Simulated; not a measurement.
**CH₇NSSi₂: single points with varied inputs**

Aim: run CH₇NSSi₂ under a spread of inputs, and see what each costs and gives.

Method: the settings change from run to run; program: unnamed code, Gaussian basis.

## 1. The relaxed structure

An earlier PBE0-D4 in a triple-zeta def2 set relaxation fixed the geometry.

SMILES `S[SiH]1C[SiH2]N1`, 12 atoms, charge 0, spin multiplicity 1.

Atoms are counted from 1 here; the program's logs count them from 0.

Bond lengths: S1–Si2 2.135 Å, S1–H6 1.344 Å, Si2–C3 1.884 Å, Si2–N5 1.726 Å, Si2–H7 1.486 Å, C3–Si4 1.883 Å, C3–H8 1.090 Å, C3–H9 1.090 Å, Si4–N5 1.736 Å, Si4–H10 1.489 Å, Si4–H11 1.490 Å, N5–H12 1.005 Å. Angles: Si2–S1–H6 94.5°, S1–Si2–C3 118.3°, S1–Si2–N5 116.1°, S1–Si2–H7 101.8°, C3–Si2–N5 89.0°, C3–Si2–H7 116.4°, N5–Si2–H7 116.1°, Si2–C3–Si4 86.2°, Si2–C3–H8 114.5°, Si2–C3–H9 114.8°, Si4–C3–H8 115.5°, Si4–C3–H9 115.6°, H8–C3–H9 109.0°, C3–Si4–N5 88.7°, C3–Si4–H10 115.1°, C3–Si4–H11 115.8°, N5–Si4–H10 114.5°, N5–Si4–H11 114.4° and more.

Coordinates:

```xyz
12
charge 0, multiplicity 1
S    -2.21474    1.10116    1.38555
Si   -0.18575    0.61578    0.93290
C     0.22405   -1.16361    0.47017
Si    0.84170   -0.46403   -1.16498
N     0.38875    1.11869   -0.61478
H    -2.70819    0.55521    0.26057
H     0.53060    1.17475    2.10920
H    -0.64041   -1.82394    0.40058
H     0.98201   -1.63548    1.09626
H     2.29897   -0.63722   -1.41709
H     0.11666   -0.92314   -2.38294
H     0.44334    2.02662   -1.04132
```

## 2. RPA/6-31++G**

Set apart from the defaults: correlated electrons set to all.

Contents of in.yaml:

```yaml
crystal:
  periodic: [false, false, false]
  atoms:
    - {symbol: S, position_ang: [-2.214736, 1.101164, 1.385549]}
    - {symbol: Si, position_ang: [-0.185749, 0.615781, 0.932897]}
    - {symbol: C, position_ang: [0.224050, -1.163607, 0.470166]}
    - {symbol: Si, position_ang: [0.841700, -0.464033, -1.164983]}
    - {symbol: N, position_ang: [0.388754, 1.118695, -0.614781]}
    - {symbol: H, position_ang: [-2.708192, 0.555208, 0.260567]}
    - {symbol: H, position_ang: [0.530597, 1.174752, 2.109202]}
    - {symbol: H, position_ang: [-0.640413, -1.823940, 0.400582]}
    - {symbol: H, position_ang: [0.982015, -1.635483, 1.096257]}
    - {symbol: H, position_ang: [2.298967, -0.637218, -1.417093]}
    - {symbol: H, position_ang: [0.116664, -0.923138, -2.382939]}
    - {symbol: H, position_ang: [0.443344, 2.026619, -1.041324]}
basis:
  gaussian: {orbitals: "6-31++G**"}
hamiltonian: {xc: {name: PBE}}
correlation: {method: rpa, electrons: all}
```

Run with:

```console
$ dft run in.yaml --threads 4 --pin off --events-out ev --progress --plain --max-ram 10444MiB
```

The log of the run:

```text
Functional definition: PBE
  name "PBE"
  cite "Perdew, Burke & Ernzerhof, Phys. Rev. Lett. 77, 3865 (1996) doi:10.1103/PhysRevLett.77.3865"
  parent pbe
  parameter kappa = 0.804
  parameter beta = 0.06672455060314922
  exchange = pbe_x(kappa = kappa, mu = beta*pi^2/3)
  correlation = pbe_c(beta = beta)
1318 factors; integrals over basis functions are off by at most 1.5e-3 eV
mean field evaluation 1: about -29196.4813 eV, gradient 9.4e1 eV
mean field evaluation 2: about -29196.4755 eV, gradient 9.4e1 eV
mean field evaluation 4: about -29209.6070 eV, gradient 4.7e1 eV
mean field evaluation 8: about -29216.4735 eV, gradient 6.1e-1 eV
mean field evaluation 16: about -29216.4741 eV, gradient 1.1e-4 eV
mean field -29216.47407906 eV, -1073.6856187682 hartree, gradient 2.9e-6 eV, S^2 0.000000; 0 other end points of the search recorded, 0 dependent functions left out
reference -29164.79794852 eV, -1071.7865559980 hartree; 32, 32 occupied and 117, 117 virtual orbitals, 1318 factors
Total energy: -29195.95569200 eV, -1072.9315819514 hartree
```

Run time: 1.4 s. Hardware: 4 threads of AMD EPYC 9R45, shared host.

## 3. BLYP/def2-SVPD

This run has atoms shaken by 0.08 Å, a point charge of -1.00 e beside it, high accuracy.

Contents of in.yaml:

```yaml
crystal:
  periodic: [false, false, false]
  atoms:
    - {symbol: S, position_ang: [-2.223110, 1.137588, 1.375992]}
    - {symbol: Si, position_ang: [-0.116886, 0.603843, 0.998145]}
    - {symbol: C, position_ang: [0.162182, -1.153012, 0.400105]}
    - {symbol: Si, position_ang: [0.699121, -0.343843, -1.214124]}
    - {symbol: N, position_ang: [0.382482, 1.121911, -0.692444]}
    - {symbol: H, position_ang: [-2.774597, 0.639539, 0.201256]}
    - {symbol: H, position_ang: [0.467616, 1.118048, 2.135745]}
    - {symbol: H, position_ang: [-0.473470, -1.978669, 0.438659]}
    - {symbol: H, position_ang: [0.967572, -1.677768, 1.042090]}
    - {symbol: H, position_ang: [2.224562, -0.609042, -1.426890]}
    - {symbol: H, position_ang: [-0.011628, -0.900802, -2.365164]}
    - {symbol: H, position_ang: [0.444542, 2.077847, -1.117325]}
basis:
  gaussian: {orbitals: def2-SVPD, point_charges: [{charge: -1.00, position_ang: [6.986, 0.064, -0.502]}]}
hamiltonian: {xc: {name: BLYP}}
accuracy: high
output: {forces: true}
```

Same command.

The log of the run:

```text
Functional definition: BLYP
  name "BLYP"
  cite "Becke, Phys. Rev. A 38, 3098 (1988) doi:10.1103/PhysRevA.38.3098"
  cite "Lee, Yang & Parr, Phys. Rev. B 37, 785 (1988) doi:10.1103/PhysRevB.37.785"
  parameter beta = 0.0042
  parameter a = 0.04918
  parameter b = 0.132
  parameter c = 0.2533
  parameter d = 0.349
  exchange = b88_x(beta = beta)
  correlation = lyp_c(a = a, b = b, c = c, d = d)
3385 factors; integrals over basis functions are off by at most 4.1e-9 eV
mean field evaluation 1: about -29204.5508 eV, gradient 8.6e1 eV
mean field evaluation 2: about -29141.7826 eV, gradient 1.6e2 eV
mean field evaluation 4: about -29220.0921 eV, gradient 1.9e1 eV
mean field evaluation 8: about -29221.0374 eV, gradient 4.9e-1 eV
mean field evaluation 16: about -29221.0306 eV, gradient 1.9e-4 eV
mean field -29221.03056038 eV, -1073.8530663682 hartree, gradient 6.6e-8 eV, S^2 0.000000; 0 other end points of the search recorded, 0 dependent functions left out
the calculation of the forces begins
reference -29221.03062781 eV, -1073.8530688459 hartree; 32, 32 occupied and 139, 139 virtual orbitals, 3385 factors
Total energy: -29221.03062781 eV, -1073.8530688459 hartree
Atom 0 at    -2.223110     1.137588     1.375992 Å, force    -0.408003     0.032007    -0.219364 eV/Å
Atom 1 at    -0.116886     0.603843     0.998145 Å, force    -2.175511    -0.606826    -2.890687 eV/Å
Atom 2 at     0.162182    -1.153012     0.400105 Å, force     2.708800     0.234152     1.622355 eV/Å
Atom 3 at     0.699121    -0.343843    -1.214124 Å, force     3.585781    -5.941191    -2.298516 eV/Å
Atom 4 at     0.382482     1.121911    -0.692444 Å, force    -1.562780     6.407568     2.641297 eV/Å
Atom 5 at    -2.774597     0.639539     0.201256 Å, force     0.378511     0.153008     0.483533 eV/Å
Atom 6 at     0.467616     1.118048     2.135745 Å, force     1.342558     0.990443     1.958389 eV/Å
Atom 7 at    -0.473470    -1.978669     0.438659 Å, force    -2.413649    -1.204257    -0.226070 eV/Å
Atom 8 at     0.967572    -1.677768     1.042090 Å, force    -0.053454     1.010340    -0.846119 eV/Å
Atom 9 at     2.224562    -0.609042    -1.426890 Å, force    -0.870300     0.095334    -0.148475 eV/Å
Atom 10 at    -0.011628    -0.900802    -2.365164 Å, force    -0.519015    -0.096135    -0.709400 eV/Å
Atom 11 at     0.444542     2.077847    -1.117325 Å, force    -0.000896    -1.083520     0.622188 eV/Å
Dipole moment:     0.433796     0.029490    -0.121820 e Å
```

Run time: 3.4 s. Hardware: 4 threads of AMD EPYC 9R45, shared host; peak memory 0.8 GiB.

Largest force 7.310 eV/Å, dipole 2.17 D.

## 4. r2SCAN50/def2-TZVPD

Options: multiplicity 3, D4 dispersion.

Contents of in.yaml:

```yaml
crystal:
  periodic: [false, false, false]
  atoms:
    - {symbol: S, position_ang: [-2.214736, 1.101164, 1.385549]}
    - {symbol: Si, position_ang: [-0.185749, 0.615781, 0.932897]}
    - {symbol: C, position_ang: [0.224050, -1.163607, 0.470166]}
    - {symbol: Si, position_ang: [0.841700, -0.464033, -1.164983]}
    - {symbol: N, position_ang: [0.388754, 1.118695, -0.614781]}
    - {symbol: H, position_ang: [-2.708192, 0.555208, 0.260567]}
    - {symbol: H, position_ang: [0.530597, 1.174752, 2.109202]}
    - {symbol: H, position_ang: [-0.640413, -1.823940, 0.400582]}
    - {symbol: H, position_ang: [0.982015, -1.635483, 1.096257]}
    - {symbol: H, position_ang: [2.298967, -0.637218, -1.417093]}
    - {symbol: H, position_ang: [0.116664, -0.923138, -2.382939]}
    - {symbol: H, position_ang: [0.443344, 2.026619, -1.041324]}
basis:
  gaussian: {orbitals: def2-TZVPD}
magnetization: {spin_polarized: true, initial_magnetization: 2}
hamiltonian: {xc: {name: r2SCAN50}, dispersion: d4}
output: {forces: true}
```

The command is unchanged.

The log of the run:

```text
Functional definition: r2SCAN50
  name "r2SCAN50"
  cite "Bursch, Neugebauer, Ehlert & Grimme, J. Chem. Phys. 156, 134105 (2022) doi:10.1063/5.0086040"
  cite "Furness, Kaplan, Ning, Perdew & Sun, J. Phys. Chem. Lett. 11, 8208 (2020) doi:10.1021/acs.jpclett.0c02405"
  cite "Furness, Kaplan, Ning, Perdew & Sun, J. Phys. Chem. Lett. 11, 9248 (2020) doi:10.1021/acs.jpclett.0c03077"
  parent r2scan
  parameter a = 0.5
  parameter k0 = 0.174
  parameter k1 = 0.065
  parameter a1 = 4.9479
  exchange = (1 - a)*r2scan_x(k0 = k0, k1 = k1, a1 = a1) + a*exact_x
  correlation = r2scan_c
1750 factors; their error is unknown
mean field evaluation 1: about -29214.8187 eV, gradient 4.6e1 eV
mean field evaluation 2: about -29186.7073 eV, gradient 8.0e1 eV
mean field evaluation 4: about -29224.9089 eV, gradient 5.3e0 eV
mean field evaluation 8: about -29225.1341 eV, gradient 2.9e-1 eV
mean field evaluation 16: about -29225.1419 eV, gradient 1.3e-1 eV
mean field evaluation 32: about -29225.3746 eV, gradient 4.1e0 eV
mean field -29225.94251403 eV, -1074.0335773352 hartree, gradient 2.4e-5 eV, S^2 2.013070; 6 other end points of the search recorded, 0 dependent functions left out
the calculation of the forces begins
reference -29225.94253590 eV, -1074.0335781391 hartree; 33, 31 occupied and 236, 238 virtual orbitals, 1750 factors
Total energy: -29226.05803289 eV, -1074.0378225749 hartree
Atom 0 at    -2.214736     1.101164     1.385549 Å, force     1.188520     2.214027     4.429389 eV/Å
Atom 1 at    -0.185749     0.615781     0.932897 Å, force     1.492382    -0.037935    -0.253381 eV/Å
Atom 2 at     0.224050    -1.163607     0.470166 Å, force    -0.270295    -0.133951     0.168646 eV/Å
Atom 3 at     0.841700    -0.464033    -1.164983 Å, force    -0.225859     0.095596    -0.145305 eV/Å
Atom 4 at     0.388754     1.118695    -0.614781 Å, force    -0.234364     0.127458     0.284252 eV/Å
Atom 5 at    -2.708192     0.555208     0.260567 Å, force    -1.729944    -2.227029    -4.463651 eV/Å
Atom 6 at     0.530597     1.174752     2.109202 Å, force    -0.119004    -0.117114    -0.352485 eV/Å
Atom 7 at    -0.640413    -1.823940     0.400582 Å, force     0.237796     0.135487    -0.098611 eV/Å
Atom 8 at     0.982015    -1.635483     1.096257 Å, force    -0.238419     0.207041    -0.095661 eV/Å
Atom 9 at     2.298967    -0.637218    -1.417093 Å, force    -0.225074     0.062197     0.101797 eV/Å
Atom 10 at     0.116664    -0.923138    -2.382939 Å, force     0.126790     0.078665     0.261727 eV/Å
Atom 11 at     0.443344     2.026619    -1.041324 Å, force    -0.002530    -0.404442     0.163284 eV/Å
Dipole moment:     0.435595     0.016281    -0.021117 e Å
```

Wall time 19 s (4 threads of AMD EPYC 9R45, shared host); peak memory 1.8 GiB.

Largest force 5.280 eV/Å, dipole 2.10 D, ⟨S²⟩ 2.013.

## 5. LC-wPBE/6-31G*

Set apart from the defaults: charge -1, multiplicity 2.

in.yaml: that of step 4 with these lines changed.

```diff
@@ -16,5 +16,6 @@
 basis:
-  gaussian: {orbitals: def2-TZVPD}
-magnetization: {spin_polarized: true, initial_magnetization: 2}
-hamiltonian: {xc: {name: r2SCAN50}, dispersion: d4}
+  gaussian: {orbitals: "6-31G*"}
+total_charge: -1
+magnetization: {spin_polarized: true, initial_magnetization: 1}
+hamiltonian: {xc: {name: LC-wPBE}}
 output: {forces: true}
```

Launched as before.

The log of the run:

```text
Functional definition: LC-wPBE
  name "LC-wPBE"
  cite "Vydrov & Scuseria, J. Chem. Phys. 125, 234109 (2006) doi:10.1063/1.2409292"
  cite "Heyd & Scuseria, J. Chem. Phys. 120, 7274 (2004) doi:10.1063/1.1668634"
  cite "Ernzerhof & Perdew, J. Chem. Phys. 109, 3313 (1998) doi:10.1063/1.476928"
  cite "Perdew, Burke & Ernzerhof, Phys. Rev. Lett. 77, 3865 (1996) doi:10.1103/PhysRevLett.77.3865"
  parent pbe
  parameter omega = 0.4/bohr
  exchange = pbe_x_sr(omega) + exact_x_lr(omega)
  correlation = pbe_c
1277 factors; their error is unknown
408 factors; integrals over basis functions are off by at most 1.1e-5 eV
mean field evaluation 1: about -29217.6437 eV, gradient 2.5e1 eV
mean field evaluation 2: about -29218.7109 eV, gradient 2.2e1 eV
mean field evaluation 4: about -29220.6982 eV, gradient 1.3e0 eV
mean field evaluation 8: about -29220.7152 eV, gradient 8.4e-2 eV
mean field evaluation 16: about -29220.6142 eV, gradient 2.7e-3 eV
mean field evaluation 32: about -29219.3155 eV, gradient 6.5e0 eV
mean field -29220.61416188 eV, -1073.8377640056 hartree, gradient 1.6e-5 eV, S^2 0.758934; 4 other end points of the search recorded, 0 dependent functions left out
the calculation of the forces begins
reference -29220.61416189 eV, -1073.8377640059 hartree; 33, 32 occupied and 68, 69 virtual orbitals, 1277 factors
Total energy: -29220.61416189 eV, -1073.8377640059 hartree
Atom 0 at    -2.214736     1.101164     1.385549 Å, force    -0.850906     0.082588     0.008776 eV/Å
Atom 1 at    -0.185749     0.615781     0.932897 Å, force     0.719410     0.023879     0.558093 eV/Å
Atom 2 at     0.224050    -1.163607     0.470166 Å, force    -0.478319     0.408338     0.850076 eV/Å
Atom 3 at     0.841700    -0.464033    -1.164983 Å, force     1.134689    -1.433768    -2.320980 eV/Å
Atom 4 at     0.388754     1.118695    -0.614781 Å, force    -0.691173     0.824806     1.054493 eV/Å
Atom 5 at    -2.708192     0.555208     0.260567 Å, force    -0.017464     0.075791     0.096051 eV/Å
Atom 6 at     0.530597     1.174752     2.109202 Å, force    -0.017279     0.114797     0.202674 eV/Å
Atom 7 at    -0.640413    -1.823940     0.400582 Å, force    -0.017728    -0.020502    -0.112678 eV/Å
Atom 8 at     0.982015    -1.635483     1.096257 Å, force     0.058282     0.045770    -0.084615 eV/Å
Atom 9 at     2.298967    -0.637218    -1.417093 Å, force     0.198100    -0.029350     0.017237 eV/Å
Atom 10 at     0.116664    -0.923138    -2.382939 Å, force    -0.131625    -0.099055    -0.124304 eV/Å
Atom 11 at     0.443344     2.026619    -1.041324 Å, force     0.094012     0.006707    -0.144822 eV/Å
Dipole moment:    -0.496587     0.262752     0.446874 e Å
```

It took 1.7 s on 4 threads of AMD EPYC 9R45, shared host.

Largest force 2.955 eV/Å, ⟨S²⟩ 0.759.

## 6. wB97X-V/STO-3G

Options: unrestricted orbitals, coordinates scaled by 1.05, high accuracy.

Contents of in.yaml:

```yaml
crystal:
  periodic: [false, false, false]
  atoms:
    - {symbol: S, position_ang: [-2.325473, 1.156222, 1.454827]}
    - {symbol: Si, position_ang: [-0.195037, 0.646570, 0.979542]}
    - {symbol: C, position_ang: [0.235252, -1.221787, 0.493675]}
    - {symbol: Si, position_ang: [0.883785, -0.487234, -1.223232]}
    - {symbol: N, position_ang: [0.408191, 1.174629, -0.645520]}
    - {symbol: H, position_ang: [-2.843601, 0.582968, 0.273595]}
    - {symbol: H, position_ang: [0.557127, 1.233490, 2.214662]}
    - {symbol: H, position_ang: [-0.672434, -1.915137, 0.420611]}
    - {symbol: H, position_ang: [1.031116, -1.717257, 1.151070]}
    - {symbol: H, position_ang: [2.413916, -0.669079, -1.487948]}
    - {symbol: H, position_ang: [0.122497, -0.969295, -2.502086]}
    - {symbol: H, position_ang: [0.465511, 2.127950, -1.093390]}
basis:
  gaussian: {orbitals: STO-3G}
magnetization: {spin_polarized: true, initial_magnetization: 0}
hamiltonian: {xc: {name: wB97X-V}}
accuracy: high
```

Launched as before.

The log of the run:

```text
Functional definition: wB97X-V
  name "wB97X-V"
  cite "Mardirossian & Head-Gordon, Phys. Chem. Chem. Phys. 16, 9904 (2014) doi:10.1039/C3CP54374A"
  cite "Becke, J. Chem. Phys. 107, 8554 (1997) doi:10.1063/1.475007"
  cite "Vydrov & Van Voorhis, J. Chem. Phys. 133, 244103 (2010) doi:10.1063/1.3521275"
  parameter omega = 0.3/bohr
  parameter cx = 0.167
  parameter cx1 = 0.603
  parameter cx2 = 1.194
  parameter css0 = 0.556
  parameter css1 = -0.257
  parameter cos0 = 1.219
  parameter cos1 = -1.850
  parameter b = 6.0
  parameter c = 0.01
  exchange = spin_sum(e_x_unif_sr(omega)*poly(b97_u_x, 1 - cx, cx1, cx2)) + cx*exact_x_sr(omega) + exact_x_lr(omega)
  correlation = spin_sum(e_c_pw_same_spin*poly(b97_u_same, css0, css1))
      + integral(e_c_pw_opposite_spin*poly(b97_u_opposite, cos0, cos1)) + vv10(b, c)
960 factors; integrals over basis functions are off by at most 2.0e-8 eV
301 factors; integrals over basis functions are off by at most 1.3e-9 eV
mean field evaluation 1: about -28889.9991 eV, gradient 2.0e1 eV
mean field evaluation 2: about -28892.0000 eV, gradient 1.3e1 eV
mean field evaluation 4: about -28893.0266 eV, gradient 4.4e-1 eV
mean field evaluation 8: about -28892.9019 eV, gradient 1.3e-2 eV
mean field evaluation 16: about -28892.9019 eV, gradient 6.9e-7 eV
mean field -28892.90194853 eV, -1061.7945622961 hartree, gradient 5.5e-8 eV, S^2 0.000000; 0 other end points of the search recorded, 0 dependent functions left out
reference -28892.90194839 eV, -1061.7945622909 hartree; 32, 32 occupied and 12, 12 virtual orbitals, 960 factors
Total energy: -28892.90194839 eV, -1061.7945622909 hartree
```

Wall time 7 s (4 threads of AMD EPYC 9R45, shared host); peak memory 0.7 GiB.

⟨S²⟩ 0.000.

## 7. B2PLYP/aug-cc-pVDZ

This run has charge +1, multiplicity 2, atoms shaken by 0.15 Å.

Contents of in.yaml:

```yaml
crystal:
  periodic: [false, false, false]
  atoms:
    - {symbol: S, position_ang: [-1.994494, 1.170953, 1.870670]}
    - {symbol: Si, position_ang: [-0.325478, 0.719114, 0.903829]}
    - {symbol: C, position_ang: [0.290290, -1.120900, 0.286746]}
    - {symbol: Si, position_ang: [1.225344, -0.483881, -1.287821]}
    - {symbol: N, position_ang: [0.478948, 1.195577, -0.452604]}
    - {symbol: H, position_ang: [-2.671753, 0.457025, 0.488923]}
    - {symbol: H, position_ang: [0.421628, 1.329094, 2.041307]}
    - {symbol: H, position_ang: [-0.525121, -1.844716, 0.198226]}
    - {symbol: H, position_ang: [1.132764, -1.522362, 0.982520]}
    - {symbol: H, position_ang: [2.334657, -0.605153, -1.270436]}
    - {symbol: H, position_ang: [0.190837, -0.803405, -2.228140]}
    - {symbol: H, position_ang: [0.446219, 1.679433, -1.036699]}
basis:
  gaussian: {orbitals: aug-cc-pVDZ}
total_charge: 1
magnetization: {spin_polarized: true, initial_magnetization: 1}
hamiltonian: {xc: {name: B2PLYP}}
output: {forces: true}
```

Same command.

The log of the run:

```text
Functional definition: B2PLYP
  name "B2PLYP"
  cite "Grimme, J. Chem. Phys. 124, 034108 (2006) doi:10.1063/1.2148954"
  cite "Becke, Phys. Rev. A 38, 3098 (1988) doi:10.1103/PhysRevA.38.3098"
  cite "Lee, Yang & Parr, Phys. Rev. B 37, 785 (1988) doi:10.1103/PhysRevB.37.785"
  parameter a = 0.53
  parameter c = 0.27
  exchange = (1 - a)*b88_x + a*exact_x
  correlation = (1 - c)*lyp_c + c*(mp2_os + mp2_ss)
1892 factors; integrals over basis functions are off by at most 1.1e-3 eV
mean field evaluation 1: about -29175.7994 eV, gradient 6.6e1 eV
mean field evaluation 2: about -29175.8530 eV, gradient 6.6e1 eV
mean field evaluation 4: about -29191.8797 eV, gradient 2.5e1 eV
mean field evaluation 8: about -29197.2800 eV, gradient 3.7e0 eV
mean field evaluation 16: about -29197.6989 eV, gradient 4.9e-1 eV
mean field evaluation 32: about -29197.7034 eV, gradient 1.8e-4 eV
mean field evaluation 64: about -29197.6932 eV, gradient 8.5e-1 eV
mean field -29197.70341392 eV, -1072.9958095473 hartree, gradient 7.0e-6 eV, S^2 0.769603; 4 other end points of the search recorded, 0 dependent functions left out
17 core orbitals not correlated: weight in the atoms' cores, before any rotation towards them, 1.000 or more for the frozen orbitals, at most 0.000 for the correlated occupied ones
reference -29197.70364666 eV, -1072.9958181002 hartree; 15, 14 occupied and 158, 159 virtual orbitals, 1892 factors
second order -22.15690812 eV of doubles, -0.00000000 eV of singles
the calculation of the forces begins
Total energy: -29203.68601185 eV, -1073.2156659661 hartree
Atom 0 at    -1.994494     1.170953     1.870670 Å, force    -4.465396    -1.208609    -2.668649 eV/Å
Atom 1 at    -0.325478     0.719114     0.903829 Å, force     2.031405    -2.326717     1.509226 eV/Å
Atom 2 at     0.290290    -1.120900     0.286746 Å, force     2.128688    -0.956626     1.074782 eV/Å
Atom 3 at     1.225344    -0.483881    -1.287821 Å, force   -17.397136     1.987111     3.390469 eV/Å
Atom 4 at     0.478948     1.195577    -0.452604 Å, force     3.967437   -17.559659    16.928968 eV/Å
Atom 5 at    -2.671753     0.457025     0.488923 Å, force     0.790268     1.636987     3.009188 eV/Å
Atom 6 at     0.421628     1.329094     2.041307 Å, force     1.305484    -0.163092     0.140965 eV/Å
Atom 7 at    -0.525121    -1.844716     0.198226 Å, force    -0.057609    -0.043707    -0.001700 eV/Å
Atom 8 at     1.132764    -1.522362     0.982520 Å, force    -1.704326     0.627543    -0.349381 eV/Å
Atom 9 at     2.334657    -0.605153    -1.270436 Å, force    15.672921    -1.356393    -0.302285 eV/Å
Atom 10 at     0.190837    -0.803405    -2.228140 Å, force    -0.047860     0.219478    -1.512068 eV/Å
Atom 11 at     0.446219     1.679433    -1.036699 Å, force    -2.223877    19.143683   -21.219515 eV/Å
Dipole moment:     0.359975    -0.213296    -0.681457 e Å
```

Wall time 14 s (4 threads of AMD EPYC 9R45, shared host); peak memory 1.1 GiB.

Largest force 28.665 eV/Å, ⟨S²⟩ 0.770.

(Continued in part 2 of 2.)
